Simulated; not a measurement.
**Zn2SnN2: a trial structure relaxed**

Where does this trial cell of Zn2SnN2 go when cell and atoms are let free?

Method: DFT PBE, scalar-relativistic, plane waves, PAW.

1 further run of the same task is left out (it didn't finish).

## Step 1: Starting point

Symmetry: P-3m1, No. 164, trigonal system. The conventional cell has a = 3.726 Å, b = 3.726 Å, c = 6.037 Å, α = 90.00°, β = 90.00°, γ = 120.00°. Zn (site symmetry 3m) has 4 N at 2.25 to 2.33 Å as nearest neighbours. Around Sn (site symmetry -3m) lie 6 Zn at 2.64 Å. N (site symmetry 3m) has 4 Zn at 2.25 to 2.33 Å as nearest neighbours.

Coordinates:

```xyz
5
Lattice="3.7257 0.0000 0.0000 -1.8628 3.2265 0.0000 0.0000 0.0000 6.0368" Properties=species:S:1:pos:R:3 pbc="T T T"
Zn    1.8628    1.0755    4.5145
Zn    0.0000    2.1510    1.5223
Sn    0.0000    0.0000    0.0000
N     1.8628    1.0755    2.1800
N     0.0000    2.1510    3.8568
```

A structure generator made this guess: species swapped into a database cell of ZrCu2P2 (P-3m1, No. 164), with Sn on the Zr sites, N on the Cu sites and Zn on the P sites. Lengths come from tabulated atomic sizes and are only a guess.

## Step 2: The guess as it stands, on a coarse mesh

input.yaml reads:

```yaml
crystal:
  lattice:
    - [3.72567612, 0.0, 0.0]
    - [-1.86283806, 3.22653016, 0.0]
    - [0.0, 0.0, 6.03677538]
  atoms:
    - { symbol: Zn, position: [0.66666667, 0.33333333, 0.74782646] }
    - { symbol: Zn, position: [0.33333333, 0.66666667, 0.25217354] }
    - { symbol: Sn, position: [0.0, 0.0, 0.0] }
    - { symbol: "N", position: [0.66666667, 0.33333333, 0.36111188] }
    - { symbol: "N", position: [0.33333333, 0.66666667, 0.63888812] }
basis:
  ecutwfc: 420
kpoints:
  mp_grid: { grid: [6, 6, 4] }
hamiltonian:
  xc: pbe
scf:
  occupations: { method: gaussian, width: 0.1 }
  lower_state_search: "off"
output:
  forces: true
  stress: true
  eigenvalues: true
```

Started as:

```
$ dft run input.yaml --threads 1 --pin off --max-ram 2560MiB --backend cpu --events-out ev --progress --plain --runs-dir out
```

The program printed (excerpt; [...] marks lines left out):

```text
Warning: RAYON_NUM_THREADS=1 ignored (pool sized by the plan → 1); use --threads N
[...]
Pseudopotentials: kind: paw
Pseudopotential: Zn, paw, valence charge 12, recommended cutoff 420 eV (normal), Zn.paw
Pseudopotential: Sn, paw, valence charge 14, recommended cutoff 420 eV (normal), Sn.paw
Pseudopotential: N, paw, valence charge 5, recommended cutoff 420 eV (normal), N.paw
Functional definition: PBE
[...]
Crystal: 5 atoms, lattice volume = 72.568 Å³
Basis set: ecut = 420 eV, 1389 PW (Γ), exchange–correlation on 50×50×90 points (8 copies of the dense FFT grid, shifted against one another)
Bands: 29, of which v1, the nominal top of the filled ones, is band 24 counted from 1 (23 counted from 0)
Symmetry: 12 space group operations
Space group: P-3m1 (ITA 164), of the structure as read, at distance tolerance 4.2e-5 Å
k-points: 24 of 144
[...]
SCF iter   1: F=—  HF=-13424.697136 eV  |F-HF|=—  |Δ(HF+E_count)|=         —  Δρ=5.46e-3  dr2=2.62e-2  ethr=1.77e-3  ⟨swp⟩=6.0  Hψ=3167  notcnv=0
[...]
SCF iter   7: F=-13424.693728 eV  HF=-13424.693728 eV  |F-HF|=2.41e-8  |Δ(HF+E_count)|=  9.75e-10  Δρ=7.06e-6  dr2=4.22e-8  ethr=2.08e-10  ⟨swp⟩=6.8  Hψ=3673  notcnv=0
[...]
SCF converged after 7 iterations
Free energy (F): -13424.693728 eV
[...]
E sigma→0 (E₀):  -13424.684399 eV
Entropy (-TS):   -0.018658 eV (-3.732 meV/atom)
Fermi energy:    9.395622 eV
[...]
--- Forces (eV/Å), atoms counted from 1 ---
  atom   1  Zn     0.00000000    -0.00000000    -3.74206560
  atom   2  Zn    -0.00000000     0.00000000     3.74206560
  atom   3  Sn    -0.00000000    -0.00000000     0.00000000
  atom   4  N      0.00000000     0.00000000    -1.60546340
  atom   5  N     -0.00000000    -0.00000000     1.60546340
[...]
--- Stress (GPa, compression-positive) ---
       -1.569065      -0.000000       0.000000
       -0.000000      -1.569065      -0.000000
        0.000000      -0.000000      -1.518330
  P = ⅓ Tr σ = -1.5522 GPa (-15.522 kbar)
--- Band table (eV; the first three rows and the last of 24) ---
  k-point 0: bands = ["-12.2063", "-12.2063", "-12.1587", "-12.1235", "-12.1235", "-4.8347", "-3.0510", "0.0771", "2.4275", "2.4275", "2.4632", "2.4632", "2.4725", "2.7321", "2.7321", "2.7727", "2.7727", "3.0020", "5.5970", "8.2953", "8.2953", "8.3164", "9.3700", "9.3700", "11.0763", [...]
[...]
```

Run time: 3.6 s. Hardware: 1 thread of Intel Xeon Platinum 8259CL at 2.50GHz (Skylake/Cascade Lake), shared host; peak memory 0.42 GiB.

Read-out: pressure -1.6 GPa, largest force 3.74 eV/Å, gap on this mesh none (metal). A guess like this is first relaxed loosely on the coarse mesh.

## Step 3: Rough relaxation on the coarse mesh

input.yaml, as its differences from that of step 2:

```diff
@@ -24 +24,6 @@
   eigenvalues: true
+relax:
+  adjacent_minimum: "off"
+  f_tol: 0.04
+  max_steps: 70
+  cell: { stress_tol: 0.4 }
```

Started as:

```
$ dft run input.yaml --threads 1 --pin off --max-ram 2560MiB --backend cpu --events-out ev --progress --plain --runs-dir out
```

The program printed:

```text
Warning: RAYON_NUM_THREADS=1 ignored (pool sized by the plan → 1); use --threads N
Engine: dft, x86_64-unknown-linux-gnu
[... 5 set-up lines as earlier in the session ...]
  parameter kappa = 0.804
  parameter beta = 0.06672455060314922
  exchange = pbe_x(kappa = kappa, mu = beta*pi^2/3)
  correlation = pbe_c(beta = beta)
Crystal: 5 atoms, lattice volume = 72.568 Å³
Basis set: ecut = 420 eV, 1389 PW (Γ), exchange–correlation on 50×50×90 points (8 copies of the dense FFT grid, shifted against one another)
Bands: 29, of which v1, the nominal top of the filled ones, is band 24 counted from 1 (23 counted from 0)
[... 2 set-up lines as earlier in the session ...]
k-points: 24 of 144
Non-local potential: Zn, projectors of the file, l = 0: 2, l = 1: 2, l = 2: 3, l = 3: 1
Non-local potential: Sn, projectors of the file, l = 0: 2, l = 1: 2, l = 2: 2, l = 3: 2
Non-local potential: N, projectors of the file, l = 0: 2, l = 1: 2, l = 2: 1
PAW form: soft (Blöchl's): semilocal exchange-correlation on the pseudo side does not see the compensation charge
PAW one-centre angular grid: Zn, 590 points (default); XC on 64 Gauss nodes
PAW one-centre angular grid: Sn, 590 points (default); XC on 64 Gauss nodes
PAW one-centre angular grid: N, 110 points (default); XC on 64 Gauss nodes
Initial density: superposition of atomic densities (neutral atoms: chi_scale 0, normalization atom), corrected by the library's trained network
Initial wavefunctions: pseudopotential atomic-orbital guess
Functional: x = pbe(κ = 0.804, μ = 0.2195149727645171), c = pbe(β = 0.06672455060314922)
SCF iter   1: F=—  HF=-13424.697136 eV  |F-HF|=—  |Δ(HF+E_count)|=         —  Δρ=5.46e-3  dr2=2.62e-2  ethr=1.77e-3  ⟨swp⟩=6.0  Hψ=3167  notcnv=0
preconditioner: auto → LDOS  [metal: Δε(μ)=0.056 eV  Ē_g=12.397 eV  σ=0.100 eV  W_gap=0.31  n_scr=22 (ndim 8)  ℏωp=30.2 eV  f_vac=0.023  D(μ)=3.81/eV (n_scr^D=34)  β→1.0]
SCF iter   2: F=—  HF=-13424.695191 eV  |F-HF|=—  |Δ(HF+E_count)|=   1.95e-3  Δρ=2.56e-3  dr2=2.90e-3  ethr=5.46e-5  ⟨swp⟩=2.0  Hψ=1524  notcnv=0  defer=2
SCF iter   3: F=—  HF=-13424.694644 eV  |F-HF|=—  |Δ(HF+E_count)|=   5.46e-4  Δρ=2.29e-3  dr2=2.18e-3  ethr=6.04e-6  ⟨swp⟩=2.0  Hψ=1268  notcnv=0  defer=2
SCF iter   4: F=—  HF=-13424.693837 eV  |F-HF|=—  |Δ(HF+E_count)|=   8.08e-4  Δρ=7.61e-4  dr2=3.28e-4  ethr=4.55e-6  ⟨swp⟩=2.0  Hψ=922  notcnv=0  defer=2
SCF iter   5: F=—  HF=-13424.693727 eV  |F-HF|=—  |Δ(HF+E_count)|=   1.09e-4  Δρ=2.79e-4  dr2=4.76e-5  ethr=6.82e-7  ⟨swp⟩=2.0  Hψ=1112  notcnv=0  defer=2
SCF iter   6: F=—  HF=-13424.693728 eV  |F-HF|=—  |Δ(HF+E_count)|=   9.06e-7  Δρ=4.39e-5  dr2=1.04e-6  ethr=9.91e-8  ⟨swp⟩=2.0  Hψ=1051  notcnv=0  defer=2
SCF iter   7: F=-13424.693728 eV  HF=-13424.693728 eV  |F-HF|=2.41e-8  |Δ(HF+E_count)|=  8.86e-10  Δρ=7.06e-6  dr2=4.22e-8  ethr=2.08e-10  ⟨swp⟩=6.8  Hψ=3654  notcnv=0
SCF 1 converged in 7 iterations: F = -13424.693728 eV  dr2 = 4.22e-8
relax step   1: F+E_penalty+E_count = -13424.69372802 eV  Δ(F+E_penalty+E_count) = +0.000e0 eV  max|allowed force component| = 3.742e0 eV/Å  Δτ_max = 0.0000 Å  P = -1.552 GPa  Ω = 72.568 Å³  (7 SCF iters, dr2 threshold 1.00e-7 eV, accepted)
Crystal: 5 atoms, lattice volume = 73.227 Å³
Basis set: ecut = 420 eV, 1413 PW (Γ), exchange–correlation on 50×50×90 points (8 copies of the dense FFT grid, shifted against one another)
Initial density: handed on by an earlier stage of this run
Initial wavefunctions: those handed on with the density
SCF iter   1: F=—  HF=-13426.554937 eV  |F-HF|=—  |Δ(HF+E_count)|=         —  Δρ=3.65e-2  dr2=2.09e0  ethr=3.10e-3  ⟨swp⟩=6.0  Hψ=2682  notcnv=0
preconditioner: auto → LDOS  [metal: Δε(μ)=0.074 eV  Ē_g=12.589 eV  σ=0.100 eV  W_gap=0.37  n_scr=22 (ndim 8)  ℏωp=30.1 eV  f_vac=0.021  D(μ)=1.26/eV (n_scr^D=2)  β→1.0]
SCF iter   2: F=—  HF=-13426.674671 eV  |F-HF|=—  |Δ(HF+E_count)|=   1.20e-1  Δρ=4.23e-2  dr2=2.36e0  ethr=3.10e-3  ⟨swp⟩=2.6  Hψ=1404  notcnv=0  defer=19
SCF iter   3: F=—  HF=-13426.270636 eV  |F-HF|=—  |Δ(HF+E_count)|=   4.04e-1  Δρ=9.10e-3  dr2=1.37e-1  ethr=3.10e-3  ⟨swp⟩=2.4  Hψ=1280  notcnv=0  defer=17
SCF iter   4: F=—  HF=-13426.250653 eV  |F-HF|=—  |Δ(HF+E_count)|=   2.00e-2  Δρ=2.82e-3  dr2=3.22e-3  ethr=2.86e-4  ⟨swp⟩=2.2  Hψ=946  notcnv=0  defer=17
SCF iter   5: F=—  HF=-13426.249818 eV  |F-HF|=—  |Δ(HF+E_count)|=   8.35e-4  Δρ=3.74e-4  dr2=6.43e-5  ethr=6.71e-6  ⟨swp⟩=2.0  Hψ=1020  notcnv=0  defer=17
SCF iter   6: F=—  HF=-13426.249834 eV  |F-HF|=—  |Δ(HF+E_count)|=   1.55e-5  Δρ=1.16e-4  dr2=5.74e-6  ethr=1.34e-7  ⟨swp⟩=2.0  Hψ=992  notcnv=0  defer=17
SCF iter   7: F=-13426.249834 eV  HF=-13426.249834 eV  |F-HF|=6.24e-8  |Δ(HF+E_count)|=   4.37e-7  Δρ=1.51e-5  dr2=7.51e-8  ethr=1.04e-9  ⟨swp⟩=8.2  Hψ=3665  notcnv=0
SCF 2 converged in 7 iterations: F = -13426.249834 eV  dr2 = 7.51e-8
relax step   2: F+E_penalty+E_count = -13426.24983447 eV  Δ(F+E_penalty+E_count) = -1.556e0 eV  max|allowed force component| = 2.620e0 eV/Å  Δτ_max = 0.1946 Å  P = -4.136 GPa  Ω = 73.227 Å³  energy of the carried Pulay correction = -1.291e-3 eV  (7 SCF iters, dr2 threshold 5.00e-7 eV, accepted)
Crystal: 5 atoms, lattice volume = 70.606 Å³
Basis set: ecut = 420 eV, 1365 PW (Γ), exchange–correlation on 50×50×90 points (8 copies of the dense FFT grid, shifted against one another)
SCF iter   1: F=—  HF=-13427.722903 eV  |F-HF|=—  |Δ(HF+E_count)|=         —  Δρ=3.53e-2  dr2=1.57e0  ethr=3.10e-3  ⟨swp⟩=6.1  Hψ=2688  notcnv=0
preconditioner: auto → LDOS  [insulator: Δε(μ)=0.118 eV  Ē_g=12.931 eV  σ=0.100 eV  W_gap=0.58  n_scr=22 (ndim 8)  ℏωp=30.6 eV  f_vac=0.012  D(μ)=0.53/eV (n_scr^D=2)  ε∞_Penn≈6.6  β→1.0]
SCF iter   2: F=—  HF=-13428.452164 eV  |F-HF|=—  |Δ(HF+E_count)|=   7.29e-1  Δρ=6.37e-2  dr2=6.03e0  ethr=3.10e-3  ⟨swp⟩=3.0  Hψ=1528  notcnv=0  defer=20  recentre
SCF iter   3: F=—  HF=-13427.461715 eV  |F-HF|=—  |Δ(HF+E_count)|=   9.90e-1  Δρ=6.50e-3  dr2=4.05e-2  ethr=3.10e-3  ⟨swp⟩=2.8  Hψ=1396  notcnv=0  defer=17
SCF iter   4: F=—  HF=-13427.456487 eV  |F-HF|=—  |Δ(HF+E_count)|=   5.23e-3  Δρ=2.47e-3  dr2=2.90e-3  ethr=8.43e-5  ⟨swp⟩=2.0  Hψ=1178  notcnv=0  defer=17
SCF iter   5: F=—  HF=-13427.455557 eV  |F-HF|=—  |Δ(HF+E_count)|=   9.30e-4  Δρ=3.17e-4  dr2=9.83e-5  ethr=6.03e-6  ⟨swp⟩=2.0  Hψ=1077  notcnv=0  defer=17
SCF iter   6: F=—  HF=-13427.455542 eV  |F-HF|=—  |Δ(HF+E_count)|=   1.46e-5  Δρ=2.02e-4  dr2=1.43e-5  ethr=2.05e-7  ⟨swp⟩=2.0  Hψ=1142  notcnv=0  defer=17
SCF iter   7: F=—  HF=-13427.455544 eV  |F-HF|=—  |Δ(HF+E_count)|=   2.28e-6  Δρ=4.57e-5  dr2=9.25e-7  ethr=2.98e-8  ⟨swp⟩=2.0  Hψ=944  notcnv=0  defer=17
SCF iter   8: F=-13427.455545 eV  HF=-13427.455545 eV  |F-HF|=1.87e-9  |Δ(HF+E_count)|=   4.54e-7  Δρ=8.85e-6  dr2=5.25e-8  ethr=1.04e-9  ⟨swp⟩=8.8  Hψ=2983  notcnv=0
SCF 3 converged in 8 iterations: F = -13427.455545 eV  dr2 = 5.25e-8
relax step   3: F+E_penalty+E_count = -13427.45554463 eV  Δ(F+E_penalty+E_count) = -1.206e0 eV  max|allowed force component| = 1.485e0 eV/Å  Δτ_max = 0.1997 Å  P = -1.127 GPa  Ω = 70.606 Å³  energy of the carried Pulay correction = +3.912e-3 eV  (8 SCF iters, dr2 threshold 5.00e-7 eV, accepted)
[... 12 lines left out ...]
relax step   4: F+E_penalty+E_count = -13428.10269959 eV  Δ(F+E_penalty+E_count) = -6.472e-1 eV  max|allowed force component| = 4.714e-1 eV/Å  Δτ_max = 0.1949 Å  P = -0.804 GPa  Ω = 70.065 Å³  energy of the carried Pulay correction = +5.011e-3 eV  (7 SCF iters, dr2 threshold 5.00e-7 eV, accepted)
[... 13 lines left out ...]
relax step   5: F+E_penalty+E_count = -13428.19574468 eV  Δ(F+E_penalty+E_count) = -9.305e-2 eV  max|allowed force component| = 1.684e-1 eV/Å  Δτ_max = 0.0534 Å  P = -0.291 GPa  Ω = 69.462 Å³  energy of the carried Pulay correction = +6.245e-3 eV  (7 SCF iters, dr2 threshold 5.00e-7 eV, accepted)
[... 12 lines left out ...]
relax step   6: F+E_penalty+E_count = -13428.20586148 eV  Δ(F+E_penalty+E_count) = -1.012e-2 eV  max|allowed force component| = 4.384e-2 eV/Å  Δτ_max = 0.0234 Å  P = +0.193 GPa  Ω = 69.041 Å³  energy of the carried Pulay correction = +7.111e-3 eV  (7 SCF iters, dr2 threshold 5.00e-7 eV, accepted)
[... 11 lines left out ...]
relax step   7: F+E_penalty+E_count = -13428.20603621 eV  Δ(F+E_penalty+E_count) = -1.747e-4 eV  max|allowed force component| = 6.515e-3 eV/Å  Δτ_max = 0.0068 Å  P = -0.008 GPa  Ω = 69.156 Å³  energy of the carried Pulay correction = +6.874e-3 eV  (7 SCF iters, dr2 threshold 1.20e-7 eV, accepted)
Basis set: ecut = 420 eV, 1335 PW (Γ), exchange–correlation on 48×48×90 points (8 copies of the dense FFT grid, shifted against one another)
Initial wavefunctions: pseudopotential atomic-orbital guess (no wavefunctions were taken with the density)
iter 1 solved again at ethr=1.14e-7 eV; its pass at ethr=3.10e-3 eV (dr2=5.47e-5 eV) is discarded
SCF iter   1: F=—  HF=-13428.205109 eV  |F-HF|=—  |Δ(HF+E_count)|=         —  Δρ=6.48e-4  dr2=1.63e-5  ethr=1.14e-7  ⟨swp⟩=3.0  Hψ=4724  notcnv=0
preconditioner: auto → Resta (q_TF=auto, 2.567 Å⁻¹)  ε∞=6.6  [insulator: Δε(μ)=0.281 eV  Ē_g=13.069 eV  σ=0.100 eV  W_gap=0.66  n_scr=22 (ndim 8)  ℏωp=30.9 eV  f_vac=0.003  D(μ)=0.70/eV (n_scr^D=2)  ε∞_Penn≈6.6]
SCF iter   2: F=—  HF=-13428.205729 eV  |F-HF|=—  |Δ(HF+E_count)|=   6.20e-4  Δρ=3.58e-4  dr2=1.02e-5  ethr=3.40e-8  ⟨swp⟩=2.0  Hψ=1102  notcnv=0
SCF iter   3: F=—  HF=-13428.205950 eV  |F-HF|=—  |Δ(HF+E_count)|=   2.21e-4  Δρ=8.27e-5  dr2=4.15e-7  ethr=2.12e-8  ⟨swp⟩=2.0  Hψ=1153  notcnv=0
SCF iter   4: F=—  HF=-13428.205960 eV  |F-HF|=—  |Δ(HF+E_count)|=   1.02e-5  Δρ=9.42e-6  dr2=1.75e-8  ethr=8.64e-10  ⟨swp⟩=2.0  Hψ=1153  notcnv=0
iter 5 did not close the SCF: its close was put off for the readings that it lacked (scf_convergence_deferred on its scf_iter line)
SCF iter   5: F=-13428.205960 eV  HF=-13428.205960 eV  |F-HF|=8.28e-9  |Δ(HF+E_count)|=   1.84e-7  Δρ=2.95e-6  dr2=1.79e-9  ethr=3.64e-11  ⟨swp⟩=2.0  Hψ=1090  notcnv=0
SCF iter   6: F=-13428.205960 eV  HF=-13428.205960 eV  |F-HF|=2.78e-10  |Δ(HF+E_count)|=   8.38e-9  Δρ=6.81e-7  dr2=1.75e-10  ethr=3.74e-12  ⟨swp⟩=3.0  Hψ=2637  notcnv=0
SCF 8 converged in 6 iterations: F = -13428.205960 eV  dr2 = 1.75e-10
relax step   8: F+E_penalty+E_count = -13428.20595998 eV  Δ(F+E_penalty+E_count) = +7.623e-5 eV  max|allowed force component| = 1.056e-2 eV/Å  Δτ_max = 0.0000 Å  P = +0.020 GPa  Ω = 69.156 Å³  stress off target by 2.89e-1 GPa  SCF on the basis re-selected at this cell (its energy is not comparable with the rows above)  (6 SCF iters)
basis re-selected at this cell: Δ(F+E_penalty+E_count) = +7.623e-5 eV, ΔP = +0.028 GPa vs the last step (what re-selecting the basis moved, of the pressure what is left beyond the Pulay correction that the steps carried, after the strain that the cell walked since its last selection, with what the two solves' SCF thresholds leave and, on support functions, any second-order correction that the steps lacked; it is no measure of the basis error at this ecutwfc). The dense FFT grid was sized anew with the basis: this SCF ran on 24×24×45 points, the steps before it on 25×25×45, so part of this shift can come from that change (see relax.cell in the input reference). This SCF's stress stands 2.89e-1 GPa from its target on what of the cell is left free (relax.cell.stress_tol is 4.00e-1 GPa) and its largest allowed force component is 1.06e-2 eV/Å (relax.f_tol is 4.00e-2 eV/Å): within both
SCF converged after 6 iterations
Free energy (F): -13428.205960 eV
Harris-Foulkes:  -13428.205960 eV  (|F-HF|=2.78e-10)
Internal energy: -13428.202461 eV  (E = F + TS)
E sigma→0 (E₀):  -13428.204211 eV
Entropy (-TS):   -0.003499 eV (-0.700 meV/atom)
Fermi energy:    10.764864 eV
--- Per-component energies (eV) ---
  E_band       = 60.709263
  E_kinetic    = 700.915541
  E_local      = -4328.269288  (includes V_loc(G=0)·N_el)
  E_nonlocal   = 1288.615344
  E_hartree    = 1965.658873
  E_xc         = -776.986467
  E_vxc        = -352.169216  (∫ρ·V_xc dr)
  E_paw        = -8041.658022  (= ΣΔE_a)
  E_vpaw       = -1179.699841  (= ΣTr[D̂ρ^β])
  E_aug_tail   = -0.000576  (compensation charges beyond the density's cutoff)
  E_ewald      = -4236.477865
  E_smearing   = -0.003499  (= −TS)
  E_closure    = 0.000000  (closes the sum)
  Σ components = -13428.205960   (vs F -13428.205960, Δ=0.00e0)
--- Forces (eV/Å), atoms counted from 1 ---
  atom   1  Zn     0.00000000    -0.00000000    -0.01056408
  atom   2  Zn     0.00000000     0.00000000     0.01056408
  atom   3  Sn    -0.00000000    -0.00000000     0.00000000
  atom   4  N      0.00000000    -0.00000000     0.00127842
  atom   5  N      0.00000000     0.00000000    -0.00127842
  max |Σ_I F_I| component: 3.70e-17 eV/Å
--- Stress (GPa, compression-positive) ---
       -0.114938      -0.000000      -0.000000
       -0.000000      -0.114938       0.000000
       -0.000000       0.000000       0.288994
  P = ⅓ Tr σ = 0.0197 GPa (0.197 kbar)
--- Band table (eV; the first three rows and the last of 24) ---
  k-point 0: bands = ["-11.0674", "-11.0674", "-11.0509", "-10.9792", "-10.9792", "-4.4830", "-3.4514", "1.8075", "3.5859", "3.5859", "3.7319", "3.7319", "3.8178", "4.1590", "4.1590", "4.4263", "4.5557", "4.5557", "7.5144", "8.8639", "9.6718", "9.6718", "10.1096", "10.1096", "11.8435", "14.2025", "15.9781", "15.9781", "17.9845"]
  k-point 1: bands = ["-11.0674", "-11.0674", "-11.0508", "-10.9792", "-10.9792", "-4.3715", "-3.6176", "1.8245", "3.5878", "3.5878", "3.7251", "3.7251", "4.1595", "4.1595", "4.1604", "4.4842", "4.5609", "4.5609", "6.6464", "9.5942", "9.6615", "9.6615", "10.1367", "10.1367", "11.5925", "14.1476", "15.8566", "15.8566", "16.6745"]
  k-point 2: bands = ["-11.0674", "-11.0674", "-11.0506", "-10.9792", "-10.9792", "-4.1723", "-3.8695", "1.8390", "3.5897", "3.5897", "3.7180", "3.7180", "4.1599", "4.1599", "4.3390", "4.5660", "4.5660", "5.1890", "5.5103", "9.6515", "9.6515", "10.1621", "10.1621", "10.2996", "11.1257", "14.1672", "15.7428", "15.7428", "16.1216"]
  k-point 23: bands = ["-11.0342", "-11.0342", "-11.0110", "-11.0110", "-10.9887", "-2.9670", "-2.9670", "3.2404", "3.6061", "3.6061", "3.8377", "4.1330", "4.1330", "4.1511", "4.3774", "4.7780", "4.7780", "5.3856", "5.4724", "5.4724", "5.6288", "8.7532", "8.7532", "9.7637", "11.1612", "11.1612", "14.6163", "16.6482", "16.6482"]
--- Relaxed structure (7 steps of the walk, 7 accepted, 1 SCFs on fresh bases) ---
  F+E_penalty+E_count = -13428.20595998 eV   max|allowed force component| = 1.056e-2 eV/Å   (the final SCF, on the basis selected at the relaxed cell)
  cell:  # Å, volume = 69.1559 Å³
    - [3.5164500845898883, 8.945411272476095e-33, -3.749857679903159e-18]
    - [-1.7582250422949441, 3.0453351043947814, 1.8749288399515778e-18]
    - [-6.075957172108726e-18, -1.486605090538743e-33, 6.4578788572355075]
  atoms:
    - { symbol: Zn, position: [0.6666666666666666, 0.3333333333333333, 0.6417408833459732] }
    - { symbol: Zn, position: [0.3333333333333333, 0.6666666666666666, 0.35825911665402677] }
    - { symbol: Sn, position: [8.298754517965805e-34, 3.501838952662468e-34, -3.67819888844417e-18] }
    - { symbol: N, position: [0.6666666666666666, 0.3333333333333333, 0.28844784291793607] }
    - { symbol: N, position: [0.3333333333333333, 0.6666666666666666, 0.711552157082064] }
```

Run time: 29 s. Hardware: 1 thread of Intel Xeon Platinum 8259CL at 2.50GHz (Skylake/Cascade Lake), shared host; peak memory 0.45 GiB.

Relaxation path:

| step | energy from step 1 (eV/cell) | largest force component (eV/Å) | pressure (GPa) | volume (Å³) |
| --- | --- | --- | --- | --- |
| 1 | 0.0000 | 3.7421 | -1.55 | 72.57 |
| 2 | -1.5561 | 2.6201 | -4.14 | 73.23 |
| 3 | -2.7618 | 1.4846 | -1.13 | 70.61 |
| 4 | -3.4090 | 0.4714 | -0.80 | 70.06 |
| 5 | -3.5020 | 0.1684 | -0.29 | 69.46 |
| 6 | -3.5121 | 0.0438 | 0.19 | 69.04 |
| 7 | -3.5123 | 0.0065 | -0.01 | 69.16 |
| 8 | -3.5122 | 0.0106 | 0.02 | 69.16 |

Step 1 is the start. Step 8 repeats the geometry before it on a plane-wave basis chosen anew for that cell, so its energy need not be comparable with the rows above.

|  | before | after | change |
| --- | --- | --- | --- |
| a (Å) | 3.726 | 3.516 | -5.6 % |
| b (Å) | 3.726 | 3.516 | -5.6 % |
| c (Å) | 6.037 | 6.458 | +7.0 % |
| volume (Å³/atom) | 14.51 | 13.83 | -4.7 % |
| shortest distance (Å) | 2.249 | 2.080 | -7.5 % |
| space group (0.01 Å) | P-3m1 | P-3m1 | same |

The run keeps the 12 symmetry operations of the start, so it could not have lowered the symmetry.

[end of part 1 of 2]
